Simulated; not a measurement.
# ClFH4O2Si2: one molecule under many settings, part 2 of 2

Gaussian basis; the settings change from run to run. Earlier steps stand in the parts before.

## 6. PBEsol/ANO-RCC-VTZP

This run has charge +1, multiplicity 2, restricted open-shell orbitals, atoms shaken by 0.03 Å, finite nuclei.

Input file in.yaml:

```yaml
crystal:
  periodic: [false, false, false]
  atoms:
    - {symbol: O, position_ang: [-0.749536, 0.159870, 1.986063]}
    - {symbol: Si, position_ang: [-0.865811, -0.949858, 0.850391]}
    - {symbol: F, position_ang: [-2.198969, -0.825126, 0.006123]}
    - {symbol: O, position_ang: [0.383156, -0.661748, -0.351443]}
    - {symbol: Si, position_ang: [1.078182, 0.405125, -1.225104]}
    - {symbol: Cl, position_ang: [0.734465, 2.275584, -0.425629]}
    - {symbol: H, position_ang: [-0.622898, 1.097021, 1.789590]}
    - {symbol: H, position_ang: [-0.660224, -2.301068, 1.370658]}
    - {symbol: H, position_ang: [0.562166, 0.457586, -2.657813]}
    - {symbol: H, position_ang: [2.524770, 0.213354, -1.201757]}
basis:
  gaussian: {orbitals: ANO-RCC-VTZP, nuclear_model: gaussian}
total_charge: 1
magnetization: {spin_polarized: false, initial_magnetization: 1}
hamiltonian: {xc: {name: PBEsol}}
output: {forces: true}
```

Launch:

```console
$ dft run in.yaml --threads 4 --pin off --events-out ev --progress --plain --max-ram 10444MiB
```

What it wrote, cut to the lines that bear on the results:

```text
Functional definition: PBEsol
  name "PBEsol"
  cite "Perdew et al., Phys. Rev. Lett. 100, 136406 (2008) doi:10.1103/PhysRevLett.100.136406"
  cite "Perdew, Burke & Ernzerhof, Phys. Rev. Lett. 77, 3865 (1996) doi:10.1103/PhysRevLett.77.3865"
  parent pbesol
[...]
1888 factors; their error is unknown
[...]
mean field -35142.27676421 eV, -1291.4548507940 hartree, gradient 2.3e-5 eV, S^2 0.750000; 10 other end points of the search recorded, 0 dependent functions left out
[...]
reference -35142.27683132 eV, -1291.4548532602 hartree; 37, 36 occupied and 211, 212 virtual orbitals, 1888 factors
Total energy: -35142.27683132 eV, -1291.4548532602 hartree
Relativity: scalar
Atom 0 at    -0.749536     0.159870     1.986063 Å, force     0.276305     0.573999     0.836449 eV/Å
Atom 1 at    -0.865811    -0.949858     0.850391 Å, force     0.651640    -1.112148    -1.493359 eV/Å
Atom 2 at    -2.198969    -0.825126     0.006123 Å, force    -0.073306     0.135972    -0.162193 eV/Å
Atom 3 at     0.383156    -0.661748    -0.351443 Å, force    -2.220262    -2.289829     2.071617 eV/Å
Atom 4 at     1.078182     0.405125    -1.225104 Å, force     0.294255     2.296560    -0.861729 eV/Å
Atom 5 at     0.734465     2.275584    -0.425629 Å, force     0.121968     0.131432    -0.323337 eV/Å
Atom 6 at    -0.622898     1.097021     1.789590 Å, force    -0.074234     0.446704     0.072185 eV/Å
Atom 7 at    -0.660224    -2.301068     1.370658 Å, force     0.021242    -0.052962     0.075790 eV/Å
Atom 8 at     0.562166     0.457586    -2.657813 Å, force    -0.033665    -0.035104    -0.101930 eV/Å
Atom 9 at     2.524770     0.213354    -1.201757 Å, force     1.036058    -0.094625    -0.113493 eV/Å
Dipole moment:     0.659562     0.163170    -0.434374 e Å
```

Run time: 10 s. Hardware: 4 threads of AMD EPYC 9R05, shared host; peak memory 0.92 GiB.

Largest force 3.803 eV/Å.

## 7. revPBE/def2-mTZVPP

Options: density fitting with def2-universal-jkfit.

Input file in.yaml:

```yaml
crystal:
  periodic: [false, false, false]
  atoms:
    - {symbol: O, position_ang: [-0.751887, 0.159006, 1.981714]}
    - {symbol: Si, position_ang: [-0.843748, -0.912471, 0.771920]}
    - {symbol: F, position_ang: [-2.239056, -0.790910, 0.020540]}
    - {symbol: O, position_ang: [0.311318, -0.672998, -0.350225]}
    - {symbol: Si, position_ang: [1.093411, 0.427688, -1.248808]}
    - {symbol: Cl, position_ang: [0.749980, 2.305398, -0.468785]}
    - {symbol: H, position_ang: [-0.635761, 1.089349, 1.776551]}
    - {symbol: H, position_ang: [-0.725545, -2.259192, 1.334377]}
    - {symbol: H, position_ang: [0.578640, 0.427126, -2.632104]}
    - {symbol: H, position_ang: [2.545748, 0.175804, -1.182279]}
basis:
  gaussian: {orbitals: def2-mTZVPP, fitting: {mean_field: def2-universal-jkfit}}
hamiltonian: {xc: {name: revPBE}}
```

Launched as before.

What it wrote:

```text
Functional definition: revPBE
  name "revPBE"
  cite "Zhang & Yang, Phys. Rev. Lett. 80, 890 (1998) doi:10.1103/PhysRevLett.80.890"
  cite "Perdew, Burke & Ernzerhof, Phys. Rev. Lett. 77, 3865 (1996) doi:10.1103/PhysRevLett.77.3865"
  parameter kappa = 1.245
  parameter beta = 0.06672455060314922
  exchange = pbe_x(kappa = kappa, mu = beta*pi^2/3)
  correlation = pbe_c(beta = beta)
687 factors; integrals over basis functions are off by at most 1.6e0 eV
mean field evaluation 1: about -35144.0224 eV, gradient 9.0e1 eV
mean field evaluation 2: about -35095.6390 eV, gradient 1.8e2 eV
mean field evaluation 4: about -35155.7270 eV, gradient 1.7e1 eV
mean field evaluation 8: about -35156.1785 eV, gradient 8.6e-2 eV
mean field evaluation 16: about -35156.1755 eV, gradient 3.1e-5 eV
mean field -35156.17549610 eV, -1291.9656197701 hartree, gradient 3.1e-5 eV, S^2 0.000000; 0 other end points of the search recorded, 0 dependent functions left out
reference -35156.17555049 eV, -1291.9656217688 hartree; 37, 37 occupied and 136, 136 virtual orbitals, 687 factors
Total energy: -35156.17555049 eV, -1291.9656217688 hartree
```

Run time: 0.5 s. Hardware: 4 threads of AMD EPYC 9R05, shared host.

## 8. B2GP-PLYP/def2-TZVPP

Set apart from the defaults: the search for lower states set to light.

in.yaml: that of step 7 with these lines changed.

```diff
@@ -14,3 +14,5 @@
 basis:
-  gaussian: {orbitals: def2-mTZVPP, fitting: {mean_field: def2-universal-jkfit}}
-hamiltonian: {xc: {name: revPBE}}
+  gaussian: {orbitals: def2-TZVPP}
+hamiltonian: {xc: {name: B2GP-PLYP}}
+scf: {lower_state_search: light}
+output: {forces: true}
```

The command is unchanged.

What it wrote, cut to the lines that bear on the results:

```text
Functional definition: B2GP-PLYP
  name "B2GP-PLYP"
  cite "Karton, Tarnopolsky, Lamère, Schatz & Martin, J. Phys. Chem. A 112, 12868 (2008) doi:10.1021/jp801805p"
  cite "Becke, Phys. Rev. A 38, 3098 (1988) doi:10.1103/PhysRevA.38.3098"
  cite "Lee, Yang & Parr, Phys. Rev. B 37, 785 (1988) doi:10.1103/PhysRevB.37.785"
[...]
1657 factors; integrals over basis functions are off by at most 9.1e-4 eV
[...]
mean field -35134.39813356 eV, -1291.1653164578 hartree, gradient 2.4e-6 eV, S^2 0.000000; 0 other end points of the search recorded, 0 dependent functions left out
18 core orbitals not correlated: weight in the atoms' cores, before any rotation towards them, 1.000 or more for the frozen orbitals, at most 0.000 for the correlated occupied ones
reference -35134.39827166 eV, -1291.1653215330 hartree; 19, 19 occupied and 238, 238 virtual orbitals, 1657 factors
[...]
Atom 0 at    -0.751887     0.159006     1.981714 Å, force     0.015467     0.167175    -0.006498 eV/Å
Atom 1 at    -0.843748    -0.912471     0.771920 Å, force    -0.003866    -0.227667     0.031340 eV/Å
Atom 2 at    -2.239056    -0.790910     0.020540 Å, force     0.014281    -0.011725     0.021891 eV/Å
Atom 3 at     0.311318    -0.672998    -0.350225 Å, force     0.003060     0.017226     0.001912 eV/Å
Atom 4 at     1.093411     0.427688    -1.248808 Å, force     0.139907    -0.067763    -0.194615 eV/Å
Atom 5 at     0.749980     2.305398    -0.468785 Å, force     0.002527     0.031312     0.002541 eV/Å
Atom 6 at    -0.635761     1.089349     1.776551 Å, force    -0.020939    -0.150426     0.046620 eV/Å
Atom 7 at    -0.725545    -2.259192     1.334377 Å, force    -0.023401     0.206443    -0.080663 eV/Å
Atom 8 at     0.578640     0.427126    -2.632104 Å, force     0.090753    -0.002739     0.202654 eV/Å
Atom 9 at     2.545748     0.175804    -1.182279 Å, force    -0.217788     0.038165    -0.025182 eV/Å
Dipole moment:     0.283873     0.022886    -0.143001 e Å
```

Run time: 6.5 s. Hardware: 4 threads of AMD EPYC 9R05, shared host; peak memory 0.94 GiB.

Largest force 0.249 eV/Å, dipole 1.53 D.

## 9. PBE0-DH/def2-TZVP

This run has charge -1, multiplicity 2.

in.yaml: that of step 8 with these lines changed.

```diff
@@ -14,5 +14,5 @@
 basis:
-  gaussian: {orbitals: def2-TZVPP}
-hamiltonian: {xc: {name: B2GP-PLYP}}
-scf: {lower_state_search: light}
-output: {forces: true}
+  gaussian: {orbitals: def2-TZVP}
+total_charge: -1
+magnetization: {spin_polarized: true, initial_magnetization: 1}
+hamiltonian: {xc: {name: PBE0-DH}}
```

Same command.

What it wrote, cut to the lines that bear on the results:

```text
Functional definition: PBE0-DH
  name "PBE0-DH"
  cite "Brémond & Adamo, J. Chem. Phys. 135, 024106 (2011) doi:10.1063/1.3604569"
  cite "Perdew, Burke & Ernzerhof, Phys. Rev. Lett. 77, 3865 (1996) doi:10.1103/PhysRevLett.77.3865"
[...]
1463 factors; integrals over basis functions are off by at most 1.4e-3 eV
[...]
mean field -35139.54347238 eV, -1291.3544041721 hartree, gradient 5.5e-6 eV, S^2 0.753534; 6 other end points of the search recorded, 0 dependent functions left out
18 core orbitals not correlated: weight in the atoms' cores, before any rotation towards them, 1.000 or more for the frozen orbitals, at most 0.000 for the correlated occupied ones
reference -35139.54349574 eV, -1291.3544050303 hartree; 20, 19 occupied and 190, 191 virtual orbitals, 1463 factors
second order -38.14648431 eV of doubles, -0.00000000 eV of singles
Total energy: -35144.31180628 eV, -1291.5296372105 hartree
```

Wall time 8 s (4 threads of AMD EPYC 9R05, shared host); peak memory 0.96 GiB.

⟨S²⟩ 0.754.

## 10. HSE06/def2-mTZVPP

Options: unrestricted orbitals.

in.yaml: that of step 9 with these lines changed.

```diff
@@ -14,5 +14,4 @@
 basis:
-  gaussian: {orbitals: def2-TZVP}
-total_charge: -1
-magnetization: {spin_polarized: true, initial_magnetization: 1}
-hamiltonian: {xc: {name: PBE0-DH}}
+  gaussian: {orbitals: def2-mTZVPP}
+magnetization: {spin_polarized: true, initial_magnetization: 0}
+hamiltonian: {xc: {name: HSE06}}
```

The command is unchanged.

What it wrote, cut to the lines that bear on the results:

```text
Functional definition: HSE06
  name "HSE06"
  cite "Heyd, Scuseria & Ernzerhof, J. Chem. Phys. 118, 8207 (2003) doi:10.1063/1.1564060"
  cite "Krukau, Vydrov, Izmaylov & Scuseria, J. Chem. Phys. 125, 224106 (2006) doi:10.1063/1.2404663"
  cite "Heyd & Scuseria, J. Chem. Phys. 120, 7274 (2004) doi:10.1063/1.1668634"
  cite "Ernzerhof & Perdew, J. Chem. Phys. 109, 3313 (1998) doi:10.1063/1.476928"
  cite "Perdew, Burke & Ernzerhof, Phys. Rev. Lett. 77, 3865 (1996) doi:10.1103/PhysRevLett.77.3865"
  parent pbe
[...]
  # The whole range is PBE's own exchange, as in plane waves. The composition of these papers is wPBEh.
[...]
1484 factors; their error is unknown
136 factors; integrals over basis functions are off by at most 3.3e-7 eV
[...]
mean field -35146.01884015 eV, -1291.5923695484 hartree, gradient 6.6e-5 eV, S^2 0.000000; 0 other end points of the search recorded, 0 dependent functions left out
reference -35146.01888291 eV, -1291.5923711195 hartree; 37, 37 occupied and 136, 136 virtual orbitals, 1484 factors
Total energy: -35146.01888291 eV, -1291.5923711195 hartree
```

Run time: 1.6 s. Hardware: 4 threads of AMD EPYC 9R05, shared host; peak memory 0.78 GiB.

⟨S²⟩ 0.000.

## 11. The runs in one table

| level | charge | multiplicity | geometry | functions | energy (eV) | time |
| --- | --- | --- | --- | --- | --- | --- |
| r2SCAN/cc-pVTZ-DK | 0 | 1 | relaxed | 248 | -35236.760 | 8.5 s |
| BHLYP/x2c-TZVPPall | 0 | 1 | shaken | 275 | -35239.591 | 2.5 s |
| BHLYP/pcseg-2 | 0 | 1 | shaken | 248 | -35159.096 | 1.5 s |
| BLYP/x2c-TZVPPall | 0 | 1 | relaxed | 275 | -35241.677 | 1.2 s |
| PBEsol/ANO-RCC-VTZP | 1 | 2 | shaken | 248 | -35142.277 | 10 s |
| revPBE/def2-mTZVPP | 0 | 1 | relaxed | 173 | -35156.176 | 0.5 s |
| B2GP-PLYP/def2-TZVPP | 0 | 1 | relaxed | 275 | -35147.177 | 6.5 s |
| PBE0-DH/def2-TZVP | -1 | 2 | relaxed | 228 | -35144.312 | 8 s |
| HSE06/def2-mTZVPP | 0 | 1 | relaxed | 173 | -35146.019 | 1.6 s |

## 12. Results

What follows sums up all 2 parts.

| quantity | value |
| --- | --- |
| runs | 9 |
| quickest | revPBE/def2-mTZVPP, 0.5 s |
| slowest | PBEsol/ANO-RCC-VTZP, 10 s |
| spread of total energies, same state and geometry | 95.7 eV |
| dipole, same state and geometry | 1.44 to 1.53 D |

What this shows: PBEsol/ANO-RCC-VTZP took 20 times as long as revPBE/def2-mTZVPP. The jobs differ in tasks and options as well as level. Total energies at one charge and spin differ by 96 eV between levels, so only differences within one level mean anything. Some of these runs are scalar-relativistic and others not, which shifts the totals of all-electron atoms past neon by several eV an atom and more; core potentials, where a basis has them, take the core out of the total altogether. At the PBE0-D4/def2-TZVP geometry and in the same state, the sound runs without point charges leave forces up to 0.85 eV/Å (BLYP/x2c-TZVPPall), against 17.9 eV/Å where the atoms were moved.
